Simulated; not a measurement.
**CaAsPt: relaxation and properties**

The task, for CaAsPt: relax cell and atoms and see whether it has a gap, which orbitals make up the states near it and how charge is shared.

Method: DFT PBEsol, scalar-relativistic, plane waves, PAW.

**The experiment to reproduce.**

The cell of CaPtAs, quoted from earlier work, has a = b = 4.18 Å and c = 43.70 Å, with Ca, Pt and As all on 4a sites [1]. The compound is a metal that becomes superconducting at low temperature. In zero field, the resistive transition lies at 1.47 K in a polycrystal, read at 50% of the normal-state resistivity, and at 1.34 K in flux-grown single crystals, where it is much sharper [1]. The polycrystalline material contains some PtAs₂, which is not superconducting [1].

Fits to the normal-state specific heat give an electronic coefficient of 4 mJ/(mol K²) per formula unit for both sample forms [1]. The T³ term yields Debye temperatures of 237 K for the polycrystal and 260 K for single crystals, counting three atoms per formula unit [1]. These describe the low-temperature acoustic limit, and compare best with values calculated from sound velocities or elastic constants. For the polycrystal, the McMillan formula with μ* = 0.13 gives an electron–phonon coupling λ ≈ 0.5 [1], an estimate that depends on the chosen μ*. The measured electronic coefficient includes the enhancement 1 + λ, which a static band calculation omits; with this λ, the bare density of states would correspond to a coefficient about one third smaller.

Sources

[1] "CaPtAs: a new noncentrosymmetric superconductor" (2019, arXiv:1912.01993)

Compared below:

“CaPtAs: a new noncentrosymmetric superconductor”, 2019, arxiv:1912.01993 quotes, for a bulk crystal of CaAsPt: lattice constant a 4.18 Å; lattice constant c 43.7 Å.

The results are compared with them further down.

## (1) Starting point

It takes space group I4_1md (No. 109, tetragonal). The conventional cell has a = 4.191 Å, b = 4.191 Å, c = 44.039 Å, α = 90.00°, β = 90.00°, γ = 90.00°. Around Ca (site symmetry 2mm) lie 6 Pt at 3.20 to 3.21 Å and 6 As at 3.20 to 3.23 Å. Ca (site symmetry 2mm) is surrounded by 6 Pt at 3.20 to 3.25 Å and 6 As at 3.21 to 3.23 Å. Ca (site symmetry 2mm) is surrounded by 6 As at 3.20 to 3.23 Å and 6 Pt at 3.21 to 3.22 Å. Around As (site symmetry 2mm) lie 3 Pt at 2.44 Å and 6 Ca at 3.21 to 3.23 Å. As (site symmetry 2mm) has 3 Pt at 2.42 Å and 6 Ca at 3.20 to 3.23 Å in its first shell of neighbours. As (site symmetry 2mm) has 3 Pt at 2.44 Å and 6 Ca at 3.20 to 3.23 Å in its first shell of neighbours. Pt (site symmetry 2mm) has 3 As at 2.44 Å in its first shell of neighbours. Around Pt (site symmetry 2mm) lie 3 As at 2.42 to 2.44 Å. Only part of the 9 independent sites is listed.

Coordinates:

```
CELL_PARAMETERS angstrom
-2.09546 2.09546 22.01941
2.09546 -2.09546 22.01941
2.09546 2.09546 -22.01941
ATOMIC_POSITIONS crystal
Ca 0.50049 0.00049 0.50000
Ca 0.75049 0.75049 0.00000
Ca 0.33421 0.83421 0.50000
Ca 0.58421 0.58421 0.00000
Ca 0.66716 0.16716 0.50000
Ca 0.91716 0.91716 0.00000
As 0.80638 0.30638 0.50000
As 0.22286 0.22286 0.00000
As 0.97286 0.47286 0.50000
As 0.05638 0.05638 0.00000
As 0.38993 0.38993 0.00000
As 0.13993 0.63993 0.50000
Pt 0.11175 0.11175 0.00000
Pt 0.86175 0.36175 0.50000
Pt 0.02790 0.52790 0.50000
Pt 0.44533 0.44533 0.00000
Pt 0.19533 0.69533 0.50000
Pt 0.27790 0.27790 0.00000
```

Source of the structure: the Materials Project (structure only).

## (2) Quick check of gap, pressure and forces

input.yaml reads:

```yaml
crystal:
  lattice:
    - [-2.0954585047, 2.0954585047, 22.0194127163]
    - [2.0954585047, -2.0954585047, 22.0194127163]
    - [2.0954585047, 2.0954585047, -22.0194127163]
  atoms:
    - { symbol: Ca, position: [0.50048558, 0.00048558, 0.5] }
    - { symbol: Ca, position: [0.75048558, 0.75048558, 0.0] }
    - { symbol: Ca, position: [0.33420631, 0.83420631, 0.5] }
    - { symbol: Ca, position: [0.58420631, 0.58420631, 0.0] }
    - { symbol: Ca, position: [0.66716147, 0.16716147, 0.5] }
    - { symbol: Ca, position: [0.91716147, 0.91716147, 0.0] }
    - { symbol: As, position: [0.80637846, 0.30637845, 0.5] }
    - { symbol: As, position: [0.22286489, 0.22286489, 0.0] }
    - { symbol: As, position: [0.97286489, 0.47286489, 0.5] }
    - { symbol: As, position: [0.05637845, 0.05637845, 0.0] }
    - { symbol: As, position: [0.38992902, 0.38992902, 0.0] }
    - { symbol: As, position: [0.13992902, 0.63992902, 0.5] }
    - { symbol: Pt, position: [0.11174729, 0.11174729, 0.0] }
    - { symbol: Pt, position: [0.86174729, 0.36174729, 0.5] }
    - { symbol: Pt, position: [0.02790025, 0.52790026, 0.5] }
    - { symbol: Pt, position: [0.44533222, 0.44533222, 0.0] }
    - { symbol: Pt, position: [0.19533222, 0.69533222, 0.5] }
    - { symbol: Pt, position: [0.27790026, 0.27790026, 0.0] }
basis:
  ecutwfc: 420
kpoints:
  mp_grid: { grid: [6, 6, 6] }
hamiltonian:
  xc: pbesol
scf:
  occupations: { method: gaussian, width: 0.1 }
output:
  forces: true
  stress: true
  eigenvalues: true
```

Started as:

```sh
> dft run input.yaml --threads 8 --pin off --max-ram 22528MiB --backend cpu --events-out ev --progress --plain --runs-dir out
```

What it wrote, shortened:

```text
[...]
SCF converged after 10 iterations
Free energy (F): -113961.540261 eV
[...]
E sigma→0 (E₀):  -113961.524921 eV
Entropy (-TS):   -0.030680 eV (-1.704 meV/atom)
Fermi energy:    12.000861 eV
[...]
--- Forces (eV/Å), atoms counted from 1 ---
  atom   1  Ca     0.00000000     0.00000000     0.01752421
  atom   2  Ca     0.00000000    -0.00000000     0.01752421
  atom   3  Ca    -0.00000000     0.00000000     0.00149585
  atom   4  Ca     0.00000000    -0.00000000     0.00149585
  atom   5  Ca    -0.00000000     0.00000000    -0.02625267
  atom   6  Ca    -0.00000000     0.00000000    -0.02625267
  atom   7  As    -0.00000000     0.00000000    -0.05685801
  atom   8  As     0.00000000    -0.00000000     0.04881608
[...]
--- Stress (GPa, compression-positive) ---
       -1.762538      -0.000000      -0.000000
       -0.000000      -1.762538      -0.000000
       -0.000000      -0.000000      -2.018419
  P = ⅓ Tr σ = -1.8478 GPa (-18.478 kbar)
--- Band table (eV; the first three rows and the last of 30) ---
[...]
```

It took 21 s on 8 threads of Oxide Virtual Turin-like (Zen 5), shared host; peak memory 2.9 GiB.

From the probe: pressure -1.8 GPa, largest force 0.11 eV/Å, gap on this mesh none (metal). The gap decides the next run's mesh: 12×12×12 points.

[end of part 1 of 3]
